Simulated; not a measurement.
**BN: As on a B site**

What does As on a B site do to the electrons of BN? The defect is relaxed in a supercell and its densities are compared with the perfect crystal's.

Method: DFT PBE, scalar-relativistic, plane waves, PAW.

## 1. The system as given

It takes space group F-43m (No. 216, cubic). The conventional cell has a = 3.626 Å, b = 3.626 Å, c = 3.626 Å, α = 90.00°, β = 90.00°, γ = 90.00°. Around B (site symmetry -43m) lie 4 N at 1.57 Å. N (site symmetry -43m) is surrounded by 4 B at 1.57 Å.

As a file:

```
CELL_PARAMETERS angstrom
0.00000 5.43900 5.43900
5.43900 0.00000 5.43900
5.43900 5.43900 0.00000
ATOMIC_POSITIONS crystal
B 0.00000 0.00000 0.00000
B 0.00000 0.00000 0.33333
B 0.00000 0.00000 0.66667
B 0.00000 0.33333 0.00000
B 0.00000 0.33333 0.33333
B 0.00000 0.33333 0.66667
B 0.00000 0.66667 0.00000
B 0.00000 0.66667 0.33333
B 0.00000 0.66667 0.66667
B 0.33333 0.00000 0.00000
B 0.33333 0.00000 0.33333
B 0.33333 0.00000 0.66667
B 0.33333 0.33333 0.00000
B 0.33333 0.33333 0.33333
B 0.33333 0.33333 0.66667
B 0.33333 0.66667 0.00000
B 0.33333 0.66667 0.33333
B 0.33333 0.66667 0.66667
B 0.66667 0.00000 0.00000
B 0.66667 0.00000 0.33333
B 0.66667 0.00000 0.66667
B 0.66667 0.33333 0.00000
B 0.66667 0.33333 0.33333
B 0.66667 0.33333 0.66667
B 0.66667 0.66667 0.00000
B 0.66667 0.66667 0.33333
B 0.66667 0.66667 0.66667
N 0.25000 0.25000 0.25000
N 0.25000 0.25000 0.58333
N 0.25000 0.25000 0.91667
N 0.25000 0.58333 0.25000
N 0.25000 0.58333 0.58333
N 0.25000 0.58333 0.91667
N 0.25000 0.91667 0.25000
N 0.25000 0.91667 0.58333
N 0.25000 0.91667 0.91667
N 0.58333 0.25000 0.25000
N 0.58333 0.25000 0.58333
N 0.58333 0.25000 0.91667
N 0.58333 0.58333 0.25000
N 0.58333 0.58333 0.58333
N 0.58333 0.58333 0.91667
N 0.58333 0.91667 0.25000
N 0.58333 0.91667 0.58333
N 0.58333 0.91667 0.91667
N 0.91667 0.25000 0.25000
N 0.91667 0.25000 0.58333
N 0.91667 0.25000 0.91667
N 0.91667 0.58333 0.25000
N 0.91667 0.58333 0.58333
N 0.91667 0.58333 0.91667
N 0.91667 0.91667 0.25000
N 0.91667 0.91667 0.58333
N 0.91667 0.91667 0.91667
```

The runs take a perfect supercell of 54 atoms; the defect goes to fractional position (0.000, 0.000, 0.000).

## 2. The perfect supercell

Input file input.yaml:

```yaml
crystal:
  lattice:
    - [0.0, 5.439003, 5.439003]
    - [5.439003, 0.0, 5.439003]
    - [5.439003, 5.439003, 0.0]
  atoms:
    - { symbol: B, position: [0.0, 0.0, 0.0] }
    - { symbol: B, position: [0.0, 0.0, 0.333333] }
    - { symbol: B, position: [0.0, 0.0, 0.666667] }
    - { symbol: B, position: [0.0, 0.333333, 0.0] }
    - { symbol: B, position: [0.0, 0.333333, 0.333333] }
    - { symbol: B, position: [0.0, 0.333333, 0.666667] }
    - { symbol: B, position: [0.0, 0.666667, 0.0] }
    - { symbol: B, position: [0.0, 0.666667, 0.333333] }
    - { symbol: B, position: [0.0, 0.666667, 0.666667] }
    - { symbol: B, position: [0.333333, 0.0, 0.0] }
    - { symbol: B, position: [0.333333, 0.0, 0.333333] }
    - { symbol: B, position: [0.333333, 0.0, 0.666667] }
    - { symbol: B, position: [0.333333, 0.333333, 0.0] }
    - { symbol: B, position: [0.333333, 0.333333, 0.333333] }
    - { symbol: B, position: [0.333333, 0.333333, 0.666667] }
    - { symbol: B, position: [0.333333, 0.666667, 0.0] }
    - { symbol: B, position: [0.333333, 0.666667, 0.333333] }
    - { symbol: B, position: [0.333333, 0.666667, 0.666667] }
    - { symbol: B, position: [0.666667, 0.0, 0.0] }
    - { symbol: B, position: [0.666667, 0.0, 0.333333] }
    - { symbol: B, position: [0.666667, 0.0, 0.666667] }
    - { symbol: B, position: [0.666667, 0.333333, 0.0] }
    - { symbol: B, position: [0.666667, 0.333333, 0.333333] }
    - { symbol: B, position: [0.666667, 0.333333, 0.666667] }
    - { symbol: B, position: [0.666667, 0.666667, 0.0] }
    - { symbol: B, position: [0.666667, 0.666667, 0.333333] }
    - { symbol: B, position: [0.666667, 0.666667, 0.666667] }
    - { symbol: "N", position: [0.25, 0.25, 0.25] }
    - { symbol: "N", position: [0.25, 0.25, 0.583333] }
    - { symbol: "N", position: [0.25, 0.25, 0.916667] }
    - { symbol: "N", position: [0.25, 0.583333, 0.25] }
    - { symbol: "N", position: [0.25, 0.583333, 0.583333] }
    - { symbol: "N", position: [0.25, 0.583333, 0.916667] }
    - { symbol: "N", position: [0.25, 0.916667, 0.25] }
    - { symbol: "N", position: [0.25, 0.916667, 0.583333] }
    - { symbol: "N", position: [0.25, 0.916667, 0.916667] }
    - { symbol: "N", position: [0.583333, 0.25, 0.25] }
    - { symbol: "N", position: [0.583333, 0.25, 0.583333] }
    - { symbol: "N", position: [0.583333, 0.25, 0.916667] }
    - { symbol: "N", position: [0.583333, 0.583333, 0.25] }
    - { symbol: "N", position: [0.583333, 0.583333, 0.583333] }
    - { symbol: "N", position: [0.583333, 0.583333, 0.916667] }
    - { symbol: "N", position: [0.583333, 0.916667, 0.25] }
    - { symbol: "N", position: [0.583333, 0.916667, 0.583333] }
    - { symbol: "N", position: [0.583333, 0.916667, 0.916667] }
    - { symbol: "N", position: [0.916667, 0.25, 0.25] }
    - { symbol: "N", position: [0.916667, 0.25, 0.583333] }
    - { symbol: "N", position: [0.916667, 0.25, 0.916667] }
    - { symbol: "N", position: [0.916667, 0.583333, 0.25] }
    - { symbol: "N", position: [0.916667, 0.583333, 0.583333] }
    - { symbol: "N", position: [0.916667, 0.583333, 0.916667] }
    - { symbol: "N", position: [0.916667, 0.916667, 0.25] }
    - { symbol: "N", position: [0.916667, 0.916667, 0.583333] }
    - { symbol: "N", position: [0.916667, 0.916667, 0.916667] }
basis:
  ecutwfc: 420
  fft_grid_basis: typed
kpoints:
  mp_grid: { grid: [2, 2, 2] }
hamiltonian:
  xc: pbe
  pseudopotentials: { kind: paw }
scf:
  occupations: { method: gaussian, width: 0.05 }
output:
  forces: true
  stress: false
  eigenvalues: true
  bader: false
  write_density: true
  volumetric_format: npy
```

Launch:

```console
$ dft run input.yaml --threads 4 --pin off --max-ram 10240MiB --backend cpu --events-out ev --progress --plain --runs-dir out
```

Log (excerpt; [...] marks lines left out):

```text
Warning: the atoms were moved onto the symmetric positions of the space group found under crystal.symmetry.tolerance 1.0e-5 (fractional; no operation is sought that the atoms, as they stand in a round, miss by more than twice it, and no atom is moved by as much as it), and the run uses [...]
Warning: RAYON_NUM_THREADS=4 ignored (pool sized by the plan → 4); use --threads N
[...]
Pseudopotentials: kind: paw
Pseudopotential: B, paw, valence charge 3, recommended cutoff 420 eV (normal), B.paw
Pseudopotential: N, paw, valence charge 5, recommended cutoff 420 eV (normal), N.paw
Functional definition: PBE
[...]
Crystal: 54 atoms, lattice volume = 321.801 Å³
Basis set: ecut = 420 eV, 6231 PW (Γ), exchange–correlation on 108×108×108 points (8 copies of the dense FFT grid, shifted against one another)
[...]
k-points: 3 of 8
[...]
SCF iter   1: F=—  HF=-14641.335660 eV  |F-HF|=—  |Δ(HF+E_count)|=         —  Δρ=1.77e-3  dr2=6.35e-3  ethr=1.77e-3  ⟨swp⟩=5.0  Hψ=1925  notcnv=0  defer=96
[...]
SCF iter   6: F=-14641.340486 eV  HF=-14641.340486 eV  |F-HF|=5.71e-10  |Δ(HF+E_count)|=   2.93e-8  Δρ=4.07e-7  dr2=2.21e-10  ethr=1.06e-11  ⟨swp⟩=1.0  Hψ=1054  notcnv=0
[...]
SCF converged after 6 iterations
Free energy (F): -14641.340486 eV
[...]
E sigma→0 (E₀):  -14641.340486 eV
Fermi energy:    13.266241 eV
[...]
--- Forces (eV/Å), atoms counted from 1 ---
  atom   1  B     -0.00000000     0.00000000    -0.00000000
  atom   2  B     -0.00000000     0.00000000    -0.00000000
  atom   3  B     -0.00000000     0.00000000    -0.00000000
  atom   4  B     -0.00000000     0.00000000    -0.00000000
  atom   5  B     -0.00000000     0.00000000    -0.00000000
  atom   6  B     -0.00000000     0.00000000    -0.00000000
  atom   7  B     -0.00000000     0.00000000     0.00000000
  atom   8  B     -0.00000000     0.00000000     0.00000000
[...]
--- Band table (eV) ---
[...]
```

Wall time 2.6 s (4 threads of Intel Xeon Platinum 8259CL at 2.50GHz (Skylake/Cascade Lake), shared host); peak memory 1.1 GiB.

## 3. Relaxing the defect cell


Input file input.yaml:

```yaml
crystal:
  lattice:
    - [0.0, 5.439003, 5.439003]
    - [5.439003, 0.0, 5.439003]
    - [5.439003, 5.439003, 0.0]
  atoms:
    - { symbol: As, position: [-0.0038826446, -0.0026240291, 0.0013953712], spin: 0.5 }
    - { symbol: B, position: [0.0042121831, 0.000797679, 0.3367437878] }
    - { symbol: B, position: [0.0029098482, -0.0039124775, 0.6664634044] }
    - { symbol: B, position: [-0.0059004088, 0.3349227711, 0.0043420416] }
    - { symbol: B, position: [0.0, 0.333333, 0.333333] }
    - { symbol: B, position: [-0.003850627, 0.3354743427, 0.6695979484] }
    - { symbol: B, position: [0.000116679, 0.663281693, -0.0023842039] }
    - { symbol: B, position: [-0.0103121902, 0.66627242, 0.3395912139] }
    - { symbol: B, position: [0.0, 0.666667, 0.666667] }
    - { symbol: B, position: [0.3398126332, 0.0002511868, -0.0010495595] }
    - { symbol: B, position: [0.333333, 0.0, 0.333333] }
    - { symbol: B, position: [0.3402311941, 0.004313087, 0.6587287659] }
    - { symbol: B, position: [0.333333, 0.333333, 0.0] }
    - { symbol: B, position: [0.333333, 0.333333, 0.333333] }
    - { symbol: B, position: [0.333333, 0.333333, 0.666667] }
    - { symbol: B, position: [0.3276201569, 0.6644442541, 0.0005559443] }
    - { symbol: B, position: [0.333333, 0.666667, 0.333333] }
    - { symbol: B, position: [0.333333, 0.666667, 0.666667] }
    - { symbol: B, position: [0.6710118058, 0.0019690915, -0.0052303926] }
    - { symbol: B, position: [0.6625565085, 0.0027401128, 0.33581867] }
    - { symbol: B, position: [0.666667, 0.0, 0.666667] }
    - { symbol: B, position: [0.6647381212, 0.3313789231, 0.0015914673] }
    - { symbol: B, position: [0.666667, 0.333333, 0.333333] }
    - { symbol: B, position: [0.666667, 0.333333, 0.666667] }
    - { symbol: B, position: [0.666667, 0.666667, 0.0] }
    - { symbol: B, position: [0.666667, 0.666667, 0.333333] }
    - { symbol: B, position: [0.666667, 0.666667, 0.666667] }
    - { symbol: "N", position: [0.25, 0.25, 0.25] }
    - { symbol: "N", position: [0.2506831069, 0.248329175, 0.5855576527] }
    - { symbol: "N", position: [0.2434089547, 0.2509022552, 0.9187806088] }
    - { symbol: "N", position: [0.252980286, 0.581241655, 0.2542843953] }
    - { symbol: "N", position: [0.25, 0.583333, 0.583333] }
    - { symbol: "N", position: [0.2448465957, 0.5858233436, 0.9162874952] }
    - { symbol: "N", position: [0.24794946, 0.9170598752, 0.2500663523] }
    - { symbol: "N", position: [0.2563888848, 0.9288928229, 0.5817903188] }
    - { symbol: "N", position: [0.2521232007, 0.9094968825, 0.917288496], spin: 0.5 }
    - { symbol: "N", position: [0.5759804175, 0.2484665007, 0.2513740363] }
    - { symbol: "N", position: [0.583333, 0.25, 0.583333] }
    - { symbol: "N", position: [0.5800411659, 0.2500364866, 0.9242884552] }
    - { symbol: "N", position: [0.583333, 0.583333, 0.25] }
    - { symbol: "N", position: [0.583333, 0.583333, 0.583333] }
    - { symbol: "N", position: [0.583333, 0.583333, 0.916667] }
    - { symbol: "N", position: [0.5804280996, 0.9188970338, 0.2496171975] }
    - { symbol: "N", position: [0.583333, 0.916667, 0.583333] }
    - { symbol: "N", position: [0.583333, 0.916667, 0.916667] }
    - { symbol: "N", position: [0.917494315, 0.2486050922, 0.2533523082] }
    - { symbol: "N", position: [0.916672329, 0.2515518682, 0.5833594955] }
    - { symbol: "N", position: [0.9214201327, 0.2432148284, 0.9190338972], spin: 0.5 }
    - { symbol: "N", position: [0.9186203005, 0.5789515319, 0.2558047425] }
    - { symbol: "N", position: [0.916667, 0.583333, 0.583333] }
    - { symbol: "N", position: [0.916667, 0.583333, 0.916667] }
    - { symbol: "N", position: [0.9203006488, 0.9065466773, 0.2447565319], spin: 0.5 }
    - { symbol: "N", position: [0.916667, 0.916667, 0.583333] }
    - { symbol: "N", position: [0.9163107148, 0.9111602639, 0.9193793646], spin: 0.5 }
magnetization:
  spin_polarized: true
basis:
  ecutwfc: 420
  fft_grid_basis: typed
kpoints:
  mp_grid: { grid: [2, 2, 2] }
hamiltonian:
  xc: pbe
  pseudopotentials: { kind: paw }
scf:
  occupations: { method: gaussian, width: 0.05 }
output:
  forces: true
  stress: false
  eigenvalues: false
  bader: false
  write_density: false
  volumetric_format: npy
  populations: true
relax:
  adjacent_minimum: "off"
  max_steps: 25
  f_tol: 0.05
```

Launch:

```console
$ dft run input.yaml --threads 4 --pin off --max-ram 10240MiB --backend cpu --events-out ev --progress --plain --runs-dir out
```

Log:

```text
settings of this run that can trade accuracy for cost: output.eigenvalues: false. Do not mix this run's numbers with those of runs without the same settings; the input reference describes each key
Warning: RAYON_NUM_THREADS=4 ignored (pool sized by the plan → 4); use --threads N
Engine: dft, x86_64-unknown-linux-gnu
[... 1 set-up line as earlier in the session ...]
Pseudopotential: As, paw, valence charge 15, recommended cutoff 420 eV (normal), As.paw
[... 3 set-up lines as earlier in the session ...]
  parameter kappa = 0.804
  parameter beta = 0.06672455060314922
  exchange = pbe_x(kappa = kappa, mu = beta*pi^2/3)
  correlation = pbe_c(beta = beta)
Crystal: 54 atoms, lattice volume = 321.801 Å³
Basis set: ecut = 420 eV, 6231 PW (Γ), exchange–correlation on 108×108×108 points (8 copies of the dense FFT grid, shifted against one another)
Bands: 170, of which v1, the nominal top of the filled ones, is band 114 counted from 1 (113 counted from 0)
Symmetry: 1 space group operations
Space group: P1 (ITA 1), of the structure as read, at distance tolerance 6.9e-5 Å
Magnetic group: BNS 1.1 (UNI 1), of the structure as read, at distance tolerance 6.9e-5 Å
k-points: 8
Non-local potential: As, projectors of the file, l = 0: 2, l = 1: 2, l = 2: 3, l = 3: 1
Non-local potential: B, projectors of the file, l = 0: 2, l = 1: 2, l = 2: 1
Non-local potential: N, projectors of the file, l = 0: 2, l = 1: 2, l = 2: 1
PAW form: soft (Blöchl's): semilocal exchange-correlation on the pseudo side does not see the compensation charge
PAW one-centre angular grid: As, 590 points (default); XC on 64 Gauss nodes
PAW one-centre angular grid: B, 110 points (default); XC on 64 Gauss nodes
PAW one-centre angular grid: N, 110 points (default); XC on 64 Gauss nodes
Initial density: superposition of atomic densities (chi_scale 0.1, normalization cell, long waves kept (reshape's long-wave potential 0.03 eV rms))
Starting moments: Σ|m| = 2.5 μB on 5 of 54 sites
Initial wavefunctions: pseudopotential atomic-orbital guess
Functional: x = pbe(κ = 0.804, μ = 0.2195149727645171), c = pbe(β = 0.06672455060314922)
SCF iter   1: F=—  HF=-19341.429639 eV  |F-HF|=—  |Δ(HF+E_count)|=         —  Δρ=7.89e-2 (↑7.21e-2 ↓7.89e-2)  dr2=5.94e1  dr2_m=7.97e-1  M=0.118 μB ∫|m|=0.353 μB  β_m=0.30  ethr=3.10e-3  ⟨swp⟩=5.8  Hψ=10802  notcnv=0  defer=469
preconditioner: auto → Kerker (q_TF=auto, 2.576 Å⁻¹)  [metal: Δε(μ)=0.025 eV  Ē_g=18.227 eV  σ=0.050 eV  W_gap=0.28  n_scr=88 (ndim 8)  ℏωp=30.6 eV  f_vac=0.000  D(μ)=4.78/eV (n_scr^D=26)]
spin=Collinear: Kerker preconditioning applied to the charge; magnetization (m = ρ↑ − ρ↓) channel mixes plain (no charge-response kernel on spin).
SCF iter   2: F=—  HF=-19330.340450 eV  |F-HF|=—  |Δ(HF+E_count)|=    1.11e1  Δρ=5.24e-2 (↑4.84e-2 ↓5.24e-2)  dr2=2.65e1  dr2_m=4.11e-1  M=0.067 μB ∫|m|=0.269 μB  β_m=0.30  ethr=3.10e-3  ⟨swp⟩=2.0  Hψ=4642  notcnv=0  defer=792
preconditioner: auto → Resta (q_TF=auto, 2.576 Å⁻¹)  ε∞=3.9  [insulator: Δε(μ)=0.050 eV  Ē_g=17.999 eV  σ=0.050 eV  W_gap=0.52  n_scr=88 (ndim 8)  ℏωp=30.6 eV  f_vac=0.000  D(μ)=3.53/eV (n_scr^D=14)  ε∞_Penn≈3.9]
spin=Collinear: Resta preconditioning applied to the charge; magnetization (m = ρ↑ − ρ↓) channel mixes plain (no charge-response kernel on spin).
SCF iter   3: F=—  HF=-19322.706069 eV  |F-HF|=—  |Δ(HF+E_count)|=    7.63e0  Δρ=2.15e-2 (↑2.15e-2 ↓2.06e-2)  dr2=3.26e0  dr2_m=2.11e-1  M=0.166 μB ∫|m|=0.260 μB  β_m=0.30  ethr=3.10e-3  ⟨swp⟩=3.6  Hψ=3909  notcnv=0  defer=792
SCF iter   4: F=—  HF=-19322.167935 eV  |F-HF|=—  |Δ(HF+E_count)|=   5.38e-1  Δρ=7.41e-3 (↑7.17e-3 ↓7.41e-3)  dr2=1.67e-1  dr2_m=1.07e-1  M=0.289 μB ∫|m|=0.334 μB  β_m=0.30  ethr=1.43e-3  ⟨swp⟩=3.9  Hψ=4803  notcnv=0  defer=780
[... 131 lines left out ...]
    - { symbol: B, position: [0.6645367256308685, 0.6668602874765066, 0.6678385050063367] }
    - { symbol: N, position: [0.25287481064071216, 0.24853293229987597, 0.24953067439042864] }
    - { symbol: N, position: [0.2519125439567339, 0.2502704586084308, 0.5819772800382994] }
    - { symbol: N, position: [0.251909195912091, 0.25027822846106546, 0.9163155925385735] }
    - { symbol: N, position: [0.2519054227612114, 0.5810100999324543, 0.25123740813146744] }
    - { symbol: N, position: [0.25019169729237384, 0.5827708488587542, 0.5837598622737459] }
    - { symbol: N, position: [0.2518909023668933, 0.581025806190729, 0.9163180613942252] }
    - { symbol: N, position: [0.2519009238097683, 0.9153255347462814, 0.25125477093387627] }
    - { symbol: N, position: [0.25188648544503983, 0.9153262515004077, 0.5820174242638432] }
    - { symbol: N, position: [0.2519605451718461, 0.915530046547004, 0.9164851756484124] }
    - { symbol: N, position: [0.58418850451109, 0.25083771747992806, 0.25182424713398466] }
    - { symbol: N, position: [0.5843567569854982, 0.2495281829759015, 0.5832995753359751] }
    - { symbol: N, position: [0.5842045052829256, 0.2508171530687592, 0.9136314025469096] }
    - { symbol: N, position: [0.5843524916678899, 0.582316501128846, 0.2505060032124179] }
    - { symbol: N, position: [0.5843468640096359, 0.582313730681645, 0.5833047563229536] }
    - { symbol: N, position: [0.5787875303959119, 0.5863559266691499, 0.9176648397656879] }
    - { symbol: N, position: [0.5842115605760871, 0.9126513032269206, 0.2517968894278618] }
    - { symbol: N, position: [0.5788003311417464, 0.9166872679959517, 0.5873237439378595] }
    - { symbol: N, position: [0.5787910951383107, 0.9166856138138265, 0.9176556871383011] }
    - { symbol: N, position: [0.9185574042657065, 0.2485261281295365, 0.24951769713312044] }
    - { symbol: N, position: [0.9185520638339862, 0.24852551455443883, 0.5838750444093033] }
    - { symbol: N, position: [0.9188974210484537, 0.2941288998682956, 0.8937133992750115] }
    - { symbol: N, position: [0.9185575204722061, 0.5828241150245717, 0.24954886644278185] }
    - { symbol: N, position: [0.9159118966495657, 0.5828645619868814, 0.5837789343372811] }
    - { symbol: N, position: [0.9159172331929936, 0.5828759606150261, 0.9179197009516443] }
    - { symbol: N, position: [0.9188398483020154, 0.8928181586096827, 0.29491538009606255] }
    - { symbol: N, position: [0.9159132255947017, 0.9169242991862468, 0.5838438623026805] }
    - { symbol: N, position: [0.9187728418014786, 0.892888051645982, 0.8939449056030845] }
--- Löwdin populations: 54 sites ---
  site symbol       q [e]    m [muB]
     0     As     13.7203    -0.0000
     1      B      2.7205    -0.0000
     2      B      2.7205    -0.0000
     3      B      2.7206    -0.0000
     4      B      2.6893    -0.0000
     5      B      2.7206    -0.0000
     6      B      2.7205    -0.0000
     7      B      2.7206    -0.0000
     8      B      2.6814    -0.0000
     9      B      2.7044    -0.0000
    10      B      2.6940    -0.0000
    11      B      2.7044    -0.0000
    12      B      2.6940    -0.0000
    13      B      2.6940    -0.0000
    14      B      2.6885    -0.0000
    15      B      2.7044    -0.0000
    16      B      2.6885    -0.0000
    17      B      2.6885    -0.0000
    18      B      2.7282    -0.0000
    19      B      2.7284    -0.0000
    20      B      2.6888    -0.0000
    21      B      2.7287    -0.0000
    22      B      2.6971    -0.0000
    23      B      2.6971    -0.0000
    24      B      2.6888    -0.0000
    25      B      2.6970    -0.0000
    26      B      2.6888    -0.0000
    27      N      5.2893     0.0000
    28      N      5.2835     0.0000
    29      N      5.2835     0.0000
    30      N      5.2835     0.0000
    31      N      5.2835     0.0000
    32      N      5.2835     0.0000
    33      N      5.2835     0.0000
    34      N      5.2835     0.0000
    35      N      5.4000     0.0000
    36      N      5.2828     0.0000
    37      N      5.2811     0.0000
    38      N      5.2828     0.0000
    39      N      5.2811     0.0000
    40      N      5.2811     0.0000
    41      N      5.2861     0.0000
    42      N      5.2828     0.0000
    43      N      5.2860     0.0000
    44      N      5.2859     0.0000
    45      N      5.3030     0.0000
    46      N      5.3029     0.0000
    47      N      5.3803     0.0000
    48      N      5.3029     0.0000
    49      N      5.2712     0.0000
    50      N      5.2712     0.0000
    51      N      5.3802     0.0000
    52      N      5.2712     0.0000
    53      N      5.3801     0.0000
  spilling = 0.003929 (of n_electrons = 228.000000)
settings of this run that can trade accuracy for cost: output.eigenvalues: false. Do not mix this run's numbers with those of runs without the same settings; the input reference describes each key
```

It took 3.9 min on 4 threads of Intel Xeon Platinum 8259CL at 2.50GHz (Skylake/Cascade Lake), shared host; peak memory 1.9 GiB.

| step | energy from step 1 (eV) | largest force component (eV/Å) |
| --- | --- | --- |
| 1 | 0.000 | 10.378 |
| 2 | -4.517 | 4.327 |
| 3 | -5.886 | 1.202 |
| 4 | -6.160 | 1.128 |
| 5 | -5.742 | 2.645 |
| 6 | -6.372 | 0.792 |
| 7 | -6.510 | 1.359 |
| 8 | -6.678 | 0.983 |
| 9 | -6.908 | 0.707 |
| 10 | -6.975 | 0.363 |
| 11 | -6.984 | 0.073 |
| 12 | -6.985 | 0.021 |

(Part 1 of 3 ends here.)
